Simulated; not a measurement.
**TaSN3: what a guessed cell relaxes into**

The task: take a trial cell of TaSN3 to zero force and stress.

Method: DFT PBE, scalar-relativistic, plane waves, PAW.

1 further run of the same task is left out (it didn't finish).

### Step 1. The system as given

It takes space group Pm-3m (No. 221, cubic). The conventional cell has a = 4.309 Å, b = 4.309 Å, c = 4.309 Å, α = 90.00°, β = 90.00°, γ = 90.00°. Ta (site symmetry m-3m) is surrounded by 6 N at 2.15 Å. Around S (site symmetry m-3m) lie 12 N at 3.05 Å. N (site symmetry 4/mmm) is surrounded by 2 Ta at 2.15 Å.

Coordinates:

```
CELL_PARAMETERS angstrom
4.30919 0.00000 0.00000
0.00000 4.30919 0.00000
0.00000 0.00000 4.30919
ATOMIC_POSITIONS crystal
Ta 0.50000 0.50000 0.50000
S 0.00000 0.00000 0.00000
N 0.50000 0.00000 0.50000
N 0.50000 0.50000 0.00000
N 0.00000 0.50000 0.50000
```

A structure generator made this guess: species swapped into a database cell of Ba3SnO (Pm-3m, No. 221), with N on the Ba sites, S on the Sn sites and Ta on the O sites. The dimensions are guesses.

### Step 2. Probe: one point on a coarse mesh

Input file input.yaml:

```yaml
crystal:
  lattice:
    - [4.30918662, 0.0, 0.0]
    - [0.0, 4.30918662, 0.0]
    - [0.0, 0.0, 4.30918662]
  atoms:
    - { symbol: Ta, position: [0.5, 0.5, 0.5] }
    - { symbol: S, position: [0.0, 0.0, 0.0] }
    - { symbol: "N", position: [0.5, 0.0, 0.5] }
    - { symbol: "N", position: [0.5, 0.5, 0.0] }
    - { symbol: "N", position: [0.0, 0.5, 0.5] }
basis:
  ecutwfc: 420
kpoints:
  mp_grid: { grid: [4, 4, 4] }
hamiltonian:
  xc: pbe
scf:
  occupations: { method: gaussian, width: 0.1 }
  lower_state_search: "off"
output:
  forces: true
  stress: true
  eigenvalues: true
```

Launch:

```console
$ dft run input.yaml --threads 1 --pin off --max-ram 2048MiB --backend cpu --events-out ev --progress --plain --runs-dir out
```

The log of the run (excerpt; [...] marks lines left out):

```text
[...]
SCF converged after 6 iterations
Free energy (F): -11979.654060 eV
[...]
E sigma→0 (E₀):  -11979.632113 eV
Entropy (-TS):   -0.043895 eV (-8.779 meV/atom)
Fermi energy:    5.917240 eV
[...]
--- Forces (eV/Å), atoms counted from 1 ---
  atom   1  Ta     0.00000000     0.00000000     0.00000000
  atom   2  S     -0.00000000     0.00000000     0.00000000
  atom   3  N      0.00000000    -0.00000000     0.00000000
  atom   4  N      0.00000000    -0.00000000     0.00000000
  atom   5  N      0.00000000     0.00000000    -0.00000000
[...]
--- Stress (GPa, compression-positive) ---
      -19.552528       0.000000       0.000000
        0.000000     -19.552528       0.000000
        0.000000       0.000000     -19.552528
  P = ⅓ Tr σ = -19.5525 GPa (-195.525 kbar)
--- Band table (eV; the first three rows and the last of 10) ---
  k-point 0: bands = ["-62.1639", "-28.5615", "-28.5615", "-28.5615", "-8.1972", "-6.7266", "-6.7266", "-5.0310", "2.9155", "2.9155", "2.9155", "5.3511", "5.3511", "5.3511", "5.6201", "5.6201", "5.6201", "7.0926", "7.0926", "7.0926", "7.6046", "7.6046"]
[...]
```

Run time: 1.1 s. Hardware: 1 thread of Arm Neoverse V2, shared host; peak memory 0.3 GiB.

Read-out: pressure -19.6 GPa, largest force 0.00 eV/Å, gap on this mesh none (metal). A cheap, loose relaxation comes first.

### Step 3. A loose first relaxation

input.yaml, as its differences from that of step 2:

```diff
@@ -24 +24,6 @@
   eigenvalues: true
+relax:
+  adjacent_minimum: "off"
+  f_tol: 0.04
+  max_steps: 70
+  cell: { stress_tol: 0.4 }
```

Launch:

```console
$ dft run input.yaml --threads 1 --pin off --max-ram 2048MiB --backend cpu --events-out ev --progress --plain --runs-dir out
```

The log of the run:

```text
Warning: RAYON_NUM_THREADS=1 ignored (pool sized by the plan → 1); use --threads N
Engine: dft, aarch64-unknown-linux-gnu
Pseudopotentials: kind: paw
Pseudopotential: Ta, paw, valence charge 13, recommended cutoff 420 eV (normal), Ta.paw
Pseudopotential: S, paw, valence charge 6, recommended cutoff 420 eV (normal), S.paw
Pseudopotential: N, paw, valence charge 5, recommended cutoff 420 eV (normal), N.paw
Functional definition: PBE
  parameter kappa = 0.804
  parameter beta = 0.06672455060314922
  exchange = pbe_x(kappa = kappa, mu = beta*pi^2/3)
  correlation = pbe_c(beta = beta)
Crystal: 5 atoms, lattice volume = 80.018 Å³
Basis set: ecut = 420 eV, 1551 PW (Γ), exchange–correlation on 60×60×60 points (8 copies of the dense FFT grid, shifted against one another)
Bands: 22, of which v1, the nominal top of the filled ones, is band 17 counted from 1 (16 counted from 0)
Symmetry: 48 space group operations
Space group: Pm-3m (ITA 221), of the structure as read, at distance tolerance 4.3e-5 Å
k-points: 10 of 64
Non-local potential: Ta, projectors of the file, l = 0: 3, l = 1: 2, l = 2: 2, l = 3: 1
Non-local potential: S, projectors of the file, l = 0: 2, l = 1: 2, l = 2: 2
Non-local potential: N, projectors of the file, l = 0: 2, l = 1: 2, l = 2: 1
PAW form: soft (Blöchl's): semilocal exchange-correlation on the pseudo side does not see the compensation charge
PAW one-centre angular grid: Ta, 590 points (default); XC on 64 Gauss nodes
PAW one-centre angular grid: S, 110 points (default); XC on 64 Gauss nodes
PAW one-centre angular grid: N, 110 points (default); XC on 64 Gauss nodes
Initial density: superposition of atomic densities (neutral atoms: chi_scale 0, normalization atom), corrected by the library's trained network
Initial wavefunctions: pseudopotential atomic-orbital guess
Functional: x = pbe(κ = 0.804, μ = 0.2195149727645171), c = pbe(β = 0.06672455060314922)
SCF iter   1: F=—  HF=-11979.655146 eV  |F-HF|=—  |Δ(HF+E_count)|=         —  Δρ=4.52e-3  dr2=1.69e-2  ethr=1.77e-3  ⟨swp⟩=5.3  Hψ=999  notcnv=0
preconditioner: auto → Kerker (q_TF=auto, 2.366 Å⁻¹)  [metal: Δε(μ)=0.057 eV  Ē_g=7.076 eV  σ=0.100 eV  W_gap=0.31  n_scr=18 (ndim 8)  ℏωp=21.2 eV  f_vac=0.000  D(μ)=8.62/eV (n_scr^D=122)]
SCF iter   2: F=—  HF=-11979.653559 eV  |F-HF|=—  |Δ(HF+E_count)|=   1.59e-3  Δρ=2.42e-3  dr2=4.76e-3  ethr=4.97e-5  ⟨swp⟩=1.1  Hψ=303  notcnv=0
SCF iter   3: F=—  HF=-11979.653477 eV  |F-HF|=—  |Δ(HF+E_count)|=   8.22e-5  Δρ=4.51e-4  dr2=1.89e-4  ethr=1.40e-5  ⟨swp⟩=2.3  Hψ=319  notcnv=0
SCF iter   4: F=—  HF=-11979.653570 eV  |F-HF|=—  |Δ(HF+E_count)|=   9.37e-5  Δρ=1.72e-4  dr2=3.48e-5  ethr=5.55e-7  ⟨swp⟩=2.0  Hψ=276  notcnv=0
SCF iter   5: F=—  HF=-11979.654058 eV  |F-HF|=—  |Δ(HF+E_count)|=   4.87e-4  Δρ=3.94e-5  dr2=2.00e-6  ethr=1.02e-7  ⟨swp⟩=2.1  Hψ=322  notcnv=0
SCF iter   6: F=-11979.654060 eV  HF=-11979.654060 eV  |F-HF|=7.22e-8  |Δ(HF+E_count)|=   1.95e-6  Δρ=8.41e-6  dr2=4.32e-8  ethr=2.94e-10  ⟨swp⟩=4.7  Hψ=958  notcnv=0
SCF 1 converged in 6 iterations: F = -11979.654060 eV  dr2 = 4.32e-8
relax step   1: F+E_penalty+E_count = -11979.65405990 eV  Δ(F+E_penalty+E_count) = +0.000e0 eV  max|allowed force component| = 1.574e-29 eV/Å  Δτ_max = 0.0000 Å  P = -19.553 GPa  Ω = 80.018 Å³  (6 SCF iters, dr2 threshold 1.00e-7 eV, accepted)
Crystal: 5 atoms, lattice volume = 68.876 Å³
Basis set: ecut = 420 eV, 1357 PW (Γ), exchange–correlation on 60×60×60 points (8 copies of the dense FFT grid, shifted against one another)
Initial density: handed on by an earlier stage of this run
Initial wavefunctions: those handed on with the density
SCF iter   1: F=—  HF=-11981.038869 eV  |F-HF|=—  |Δ(HF+E_count)|=         —  Δρ=6.77e-2  dr2=6.84e0  ethr=3.10e-3  ⟨swp⟩=9.8  Hψ=1144  notcnv=0
preconditioner: auto → Kerker (q_TF=auto, 2.425 Å⁻¹)  [metal: Δε(μ)=0.095 eV  Ē_g=7.765 eV  σ=0.100 eV  W_gap=0.45  n_scr=18 (ndim 8)  ℏωp=22.8 eV  f_vac=0.000  D(μ)=6.29/eV (n_scr^D=80)]
SCF iter   2: F=—  HF=-11980.707459 eV  |F-HF|=—  |Δ(HF+E_count)|=   3.31e-1  Δρ=3.84e-2  dr2=2.32e0  ethr=3.10e-3  ⟨swp⟩=1.5  Hψ=312  notcnv=0
SCF iter   3: F=—  HF=-11980.500633 eV  |F-HF|=—  |Δ(HF+E_count)|=   2.07e-1  Δρ=8.15e-3  dr2=1.07e-1  ethr=3.10e-3  ⟨swp⟩=1.9  Hψ=241  notcnv=0  defer=2
SCF iter   4: F=—  HF=-11980.495049 eV  |F-HF|=—  |Δ(HF+E_count)|=   5.58e-3  Δρ=1.41e-3  dr2=1.12e-3  ethr=3.14e-4  ⟨swp⟩=1.0  Hψ=275  notcnv=0  defer=5
SCF iter   5: F=—  HF=-11980.495610 eV  |F-HF|=—  |Δ(HF+E_count)|=   5.61e-4  Δρ=2.33e-4  dr2=2.13e-5  ethr=3.29e-6  ⟨swp⟩=2.1  Hψ=309  notcnv=0  defer=5
SCF iter   6: F=—  HF=-11980.496094 eV  |F-HF|=—  |Δ(HF+E_count)|=   4.84e-4  Δρ=9.57e-5  dr2=6.66e-6  ethr=6.25e-8  ⟨swp⟩=2.1  Hψ=353  notcnv=0  defer=5
SCF iter   7: F=—  HF=-11980.496097 eV  |F-HF|=—  |Δ(HF+E_count)|=   3.44e-6  Δρ=3.20e-5  dr2=1.12e-6  ethr=1.96e-8  ⟨swp⟩=2.0  Hψ=255  notcnv=0  defer=5
SCF iter   8: F=-11980.496097 eV  HF=-11980.496097 eV  |F-HF|=1.03e-8  |Δ(HF+E_count)|=   3.08e-7  Δρ=5.44e-6  dr2=1.54e-8  ethr=1.47e-9  ⟨swp⟩=6.0  Hψ=810  notcnv=0
SCF 2 converged in 8 iterations: F = -11980.496097 eV  dr2 = 1.54e-8
relax step   2: F+E_penalty+E_count = -11980.49609745 eV  Δ(F+E_penalty+E_count) = -8.420e-1 eV  max|allowed force component| = 2.524e-30 eV/Å  Δτ_max = 0.0000 Å  P = -1.421 GPa  Ω = 68.876 Å³  energy of the carried Pulay correction = +2.705e-2 eV  (8 SCF iters, dr2 threshold 5.00e-7 eV, accepted)
Crystal: 5 atoms, lattice volume = 68.133 Å³
iter 1 solved again at ethr=1.14e-4 eV; its pass at ethr=3.10e-3 eV (dr2=3.89e-2 eV) is discarded
SCF iter   1: F=—  HF=-11980.503488 eV  |F-HF|=—  |Δ(HF+E_count)|=         —  Δρ=5.17e-3  dr2=3.88e-2  ethr=1.14e-4  ⟨swp⟩=1.0  Hψ=1269  notcnv=0
preconditioner: auto → Kerker (q_TF=auto, 2.430 Å⁻¹)  [metal: Δε(μ)=0.068 eV  Ē_g=7.766 eV  σ=0.100 eV  W_gap=0.36  n_scr=18 (ndim 8)  ℏωp=22.9 eV  f_vac=0.000  D(μ)=6.20/eV (n_scr^D=80)]
SCF iter   2: F=—  HF=-11980.501142 eV  |F-HF|=—  |Δ(HF+E_count)|=   2.35e-3  Δρ=2.81e-3  dr2=1.24e-2  ethr=1.14e-4  ⟨swp⟩=1.0  Hψ=220  notcnv=0
SCF iter   3: F=—  HF=-11980.499988 eV  |F-HF|=—  |Δ(HF+E_count)|=   1.15e-3  Δρ=2.45e-4  dr2=8.08e-5  ethr=3.65e-5  ⟨swp⟩=1.0  Hψ=220  notcnv=0
SCF iter   4: F=—  HF=-11980.500444 eV  |F-HF|=—  |Δ(HF+E_count)|=   4.55e-4  Δρ=4.38e-5  dr2=1.20e-6  ethr=2.38e-7  ⟨swp⟩=2.3  Hψ=326  notcnv=0
iter 5 did not close the SCF: its close was put off for the readings that it lacked (scf_convergence_deferred on its scf_iter line)
SCF iter   5: F=-11980.500444 eV  HF=-11980.500444 eV  |F-HF|=4.73e-8  |Δ(HF+E_count)|=   4.03e-7  Δρ=1.42e-5  dr2=1.75e-7  ethr=3.52e-9  ⟨swp⟩=2.4  Hψ=376  notcnv=0
SCF iter   6: F=-11980.500444 eV  HF=-11980.500444 eV  |F-HF|=7.50e-9  |Δ(HF+E_count)|=   9.47e-8  Δρ=4.03e-6  dr2=1.32e-8  ethr=5.15e-10  ⟨swp⟩=2.5  Hψ=728  notcnv=0
SCF 3 converged in 6 iterations: F = -11980.500444 eV  dr2 = 1.32e-8
relax step   3: F+E_penalty+E_count = -11980.50044427 eV  Δ(F+E_penalty+E_count) = -4.347e-3 eV  max|allowed force component| = 3.050e-30 eV/Å  Δτ_max = 0.0000 Å  P = +0.405 GPa  Ω = 68.133 Å³  energy of the carried Pulay correction = +2.900e-2 eV  (6 SCF iters, dr2 threshold 5.00e-7 eV, accepted)
Crystal: 5 atoms, lattice volume = 68.297 Å³
iter 1 solved again at ethr=5.76e-6 eV; its pass at ethr=3.10e-3 eV (dr2=1.96e-3 eV) is discarded
SCF iter   1: F=—  HF=-11980.499935 eV  |F-HF|=—  |Δ(HF+E_count)|=         —  Δρ=1.16e-3  dr2=1.94e-3  ethr=5.76e-6  ⟨swp⟩=1.0  Hψ=1217  notcnv=0
preconditioner: auto → Kerker (q_TF=auto, 2.429 Å⁻¹)  [metal: Δε(μ)=0.082 eV  Ē_g=7.756 eV  σ=0.100 eV  W_gap=0.40  n_scr=18 (ndim 8)  ℏωp=22.9 eV  f_vac=0.000  D(μ)=6.66/eV (n_scr^D=80)]
SCF iter   2: F=—  HF=-11980.499817 eV  |F-HF|=—  |Δ(HF+E_count)|=   1.18e-4  Δρ=6.33e-4  dr2=6.23e-4  ethr=5.70e-6  ⟨swp⟩=1.0  Hψ=220  notcnv=0
SCF iter   3: F=—  HF=-11980.499760 eV  |F-HF|=—  |Δ(HF+E_count)|=   5.73e-5  Δρ=5.24e-5  dr2=3.27e-6  ethr=1.83e-6  ⟨swp⟩=1.0  Hψ=220  notcnv=0
SCF iter   4: F=—  HF=-11980.500217 eV  |F-HF|=—  |Δ(HF+E_count)|=   4.57e-4  Δρ=1.71e-5  dr2=1.20e-7  ethr=1.21e-9  ⟨swp⟩=3.2  Hψ=899  notcnv=0
iter 5 did not close the SCF: its close was put off for the readings that it lacked (scf_convergence_deferred on its scf_iter line)
SCF iter   5: F=-11980.500217 eV  HF=-11980.500217 eV  |F-HF|=3.97e-10  |Δ(HF+E_count)|=   1.60e-8  Δρ=3.50e-6  dr2=9.07e-9  ethr=3.54e-10  ⟨swp⟩=2.5  Hψ=366  notcnv=0
SCF iter   6: F=-11980.500217 eV  HF=-11980.500217 eV  |F-HF|=9.51e-10  |Δ(HF+E_count)|=   2.77e-9  Δρ=1.29e-6  dr2=8.07e-10  ethr=2.67e-11  ⟨swp⟩=1.5  Hψ=621  notcnv=0
SCF 4 converged in 6 iterations: F = -11980.500217 eV  dr2 = 8.07e-10
relax step   4: F+E_penalty+E_count = -11980.50021700 eV  Δ(F+E_penalty+E_count) = +2.273e-4 eV  max|allowed force component| = 2.782e-29 eV/Å  Δτ_max = 0.0000 Å  P = -0.006 GPa  Ω = 68.297 Å³  energy of the carried Pulay correction = +2.857e-2 eV  (6 SCF iters, dr2 threshold 4.10e-7 eV, accepted)
Initial wavefunctions: pseudopotential atomic-orbital guess (no wavefunctions were taken with the density)
iter 1 solved again at ethr=5.88e-7 eV; its pass at ethr=3.10e-3 eV (dr2=2.00e-4 eV) is discarded
SCF iter   1: F=—  HF=-11980.486135 eV  |F-HF|=—  |Δ(HF+E_count)|=         —  Δρ=5.23e-4  dr2=3.66e-5  ethr=5.88e-7  ⟨swp⟩=2.2  Hψ=1530  notcnv=0
preconditioner: auto → Kerker (q_TF=auto, 2.429 Å⁻¹)  [metal: Δε(μ)=0.077 eV  Ē_g=7.755 eV  σ=0.100 eV  W_gap=0.39  n_scr=18 (ndim 8)  ℏωp=22.9 eV  f_vac=0.000  D(μ)=6.58/eV (n_scr^D=80)]
SCF iter   2: F=—  HF=-11980.486634 eV  |F-HF|=—  |Δ(HF+E_count)|=   4.99e-4  Δρ=2.63e-4  dr2=6.47e-6  ethr=1.08e-7  ⟨swp⟩=2.5  Hψ=352  notcnv=0
SCF iter   3: F=—  HF=-11980.486657 eV  |F-HF|=—  |Δ(HF+E_count)|=   2.27e-5  Δρ=3.33e-5  dr2=1.55e-7  ethr=1.90e-8  ⟨swp⟩=2.0  Hψ=346  notcnv=0
SCF iter   4: F=—  HF=-11980.486658 eV  |F-HF|=—  |Δ(HF+E_count)|=   7.49e-7  Δρ=1.92e-6  dr2=2.17e-9  ethr=4.57e-10  ⟨swp⟩=2.0  Hψ=347  notcnv=0
iter 5 did not close the SCF: its close was put off for the readings that it lacked (scf_convergence_deferred on its scf_iter line)
SCF iter   5: F=-11980.486658 eV  HF=-11980.486658 eV  |F-HF|=1.16e-10  |Δ(HF+E_count)|=  4.35e-10  Δρ=7.02e-7  dr2=4.28e-10  ethr=6.40e-12  ⟨swp⟩=2.3  Hψ=356  notcnv=0
SCF iter   6: F=-11980.486658 eV  HF=-11980.486658 eV  |F-HF|=1.27e-11  |Δ(HF+E_count)|=  7.28e-11  Δρ=1.84e-7  dr2=1.25e-11  ethr=1.26e-12  ⟨swp⟩=2.0  Hψ=688  notcnv=0
SCF 5 converged in 6 iterations: F = -11980.486658 eV  dr2 = 1.25e-11
relax step   5: F+E_penalty+E_count = -11980.48665760 eV  Δ(F+E_penalty+E_count) = +1.356e-2 eV  max|allowed force component| = 3.886e-29 eV/Å  Δτ_max = 0.0000 Å  P = -0.368 GPa  Ω = 68.297 Å³  stress off target by 3.68e-1 GPa  SCF on the basis re-selected at this cell (its energy is not comparable with the rows above)  (6 SCF iters)
basis re-selected at this cell: Δ(F+E_penalty+E_count) = +1.356e-2 eV, ΔP = -0.362 GPa vs the last step (what re-selecting the basis moved, of the pressure what is left beyond the Pulay correction that the steps carried, after the strain that the cell walked since its last selection, with what the two solves' SCF thresholds leave and, on support functions, any second-order correction that the steps lacked; it is no measure of the basis error at this ecutwfc). This SCF's stress stands 3.68e-1 GPa from its target on what of the cell is left free (relax.cell.stress_tol is 4.00e-1 GPa) and its largest allowed force component is 3.89e-29 eV/Å (relax.f_tol is 4.00e-2 eV/Å): within both
SCF converged after 6 iterations
Free energy (F): -11980.486658 eV
Harris-Foulkes:  -11980.486658 eV  (|F-HF|=1.27e-11)
Internal energy: -11980.453806 eV  (E = F + TS)
E sigma→0 (E₀):  -11980.470232 eV
Entropy (-TS):   -0.032851 eV (-6.570 meV/atom)
Fermi energy:    7.951103 eV
--- Per-component energies (eV) ---
  E_band       = -212.769557
  E_kinetic    = 838.985582
  E_local      = -1677.894775  (includes V_loc(G=0)·N_el)
  E_nonlocal   = 183.735093
  E_hartree    = 561.248084
  E_xc         = -486.273716
  E_vxc        = -507.661201  (∫ρ·V_xc dr)
  E_paw        = -9376.081931  (= ΣΔE_a)
  E_vpaw       = -172.430759  (= ΣTr[D̂ρ^β])
  E_aug_tail   = 0.000361  (compensation charges beyond the density's cutoff)
  E_ewald      = -2024.172504
  E_smearing   = -0.032851  (= −TS)
  E_closure    = -0.000000  (closes the sum)
  Σ components = -11980.486658   (vs F -11980.486658, Δ=0.00e0)
--- Forces (eV/Å), atoms counted from 1 ---
  atom   1  Ta     0.00000000     0.00000000     0.00000000
  atom   2  S     -0.00000000    -0.00000000    -0.00000000
  atom   3  N      0.00000000     0.00000000     0.00000000
  atom   4  N      0.00000000     0.00000000     0.00000000
  atom   5  N      0.00000000    -0.00000000    -0.00000000
  max |Σ_I F_I| component: 7.47e-29 eV/Å
--- Stress (GPa, compression-positive) ---
       -0.368012      -0.000000       0.000000
       -0.000000      -0.368012      -0.000000
        0.000000      -0.000000      -0.368012
  P = ⅓ Tr σ = -0.3680 GPa (-3.680 kbar)
--- Band table (eV; the first three rows and the last of 10) ---
  k-point 0: bands = ["-59.3466", "-25.9322", "-25.9322", "-25.9322", "-6.9944", "-5.0961", "-5.0961", "-2.9965", "4.4451", "4.4451", "4.4451", "7.5387", "7.5387", "7.5387", "7.6303", "7.6303", "7.6303", "9.4560", "9.4560", "9.4560", "9.8580", "9.8580"]
  k-point 1: bands = ["-59.3464", "-25.9539", "-25.9308", "-25.9308", "-6.6033", "-5.0748", "-4.9319", "-3.1670", "4.3112", "4.5380", "4.5380", "6.1809", "6.6245", "6.6245", "7.2411", "7.7045", "7.7045", "8.4877", "8.9026", "8.9026", "9.9281", "11.6190"]
  k-point 2: bands = ["-59.3463", "-25.9755", "-25.9294", "-25.9294", "-6.0348", "-5.0951", "-5.0533", "-3.0137", "3.0702", "4.6141", "4.6141", "6.1264", "6.1264", "6.7470", "6.9730", "7.0600", "8.0170", "8.0170", "8.2077", "8.2077", "10.0009", "13.0921"]
  k-point 9: bands = ["-59.3459", "-25.9692", "-25.9692", "-25.9692", "-4.1371", "-4.1371", "-4.1371", "-3.7445", "2.5360", "2.5360", "2.5360", "2.7988", "3.2903", "3.2903", "8.6100", "8.6100", "8.6100", "8.7815", "8.7815", "8.7815", "14.5680", "14.5680"]
--- Relaxed structure (4 steps of the walk, 4 accepted, 1 SCFs on fresh bases) ---
  F+E_penalty+E_count = -11980.48665760 eV   max|allowed force component| = 3.886e-29 eV/Å   (the final SCF, on the basis selected at the relaxed cell)
  cell:  # Å, volume = 68.2967 Å³
    - [4.087582234188215, 2.0984611685719255e-33, -3.587044521421226e-33]
    - [2.0984611685719255e-33, 4.087582234188215, 0.0]
    - [-3.587044521421226e-33, 0.0, 4.087582234188215]
  atoms:
    - { symbol: Ta, position: [0.49999999999999994, 0.49999999999999994, 0.49999999999999994] }
    - { symbol: S, position: [-9.497386613106579e-36, 2.839904820591914e-36, -8.38004701157748e-37] }
    - { symbol: N, position: [0.49999999999999994, 3.3054629879000096e-36, 0.49999999999999994] }
    - { symbol: N, position: [0.49999999999999994, 0.49999999999999994, 9.311163346284304e-38] }
    - { symbol: N, position: [-7.16959577657588e-36, 0.49999999999999994, 0.49999999999999994] }
```

It took 6.2 s on 1 thread of Arm Neoverse V2, shared host; peak memory 0.32 GiB.

Relaxation path:

| step | energy from step 1 (eV/cell) | largest force component (eV/Å) | pressure (GPa) | volume (Å³) |
| --- | --- | --- | --- | --- |
| 1 | 0.0000 | 0.0000 | -19.55 | 80.02 |
| 2 | -0.8420 | 0.0000 | -1.42 | 68.88 |
| 3 | -0.8464 | 0.0000 | 0.40 | 68.13 |
| 4 | -0.8462 | 0.0000 | -0.01 | 68.30 |
| 5 | -0.8326 | 0.0000 | -0.37 | 68.30 |

Step 1 is the start. Step 5 repeats the geometry before it on a plane-wave basis chosen anew for that cell, so its energy need not be comparable with the rows above.

|  | before | after | change |
| --- | --- | --- | --- |
| a (Å) | 4.309 | 4.088 | -5.1 % |
| b (Å) | 4.309 | 4.088 | -5.1 % |
| c (Å) | 4.309 | 4.088 | -5.1 % |
| volume (Å³/atom) | 16.00 | 13.66 | -14.6 % |
| shortest distance (Å) | 2.155 | 2.044 | -5.1 % |
| space group (0.01 Å) | Pm-3m | Pm-3m | same |

Forces and stress were held to the start's 48 operations: a distortion of lower symmetry was not tested.

[end of part 1 of 2]
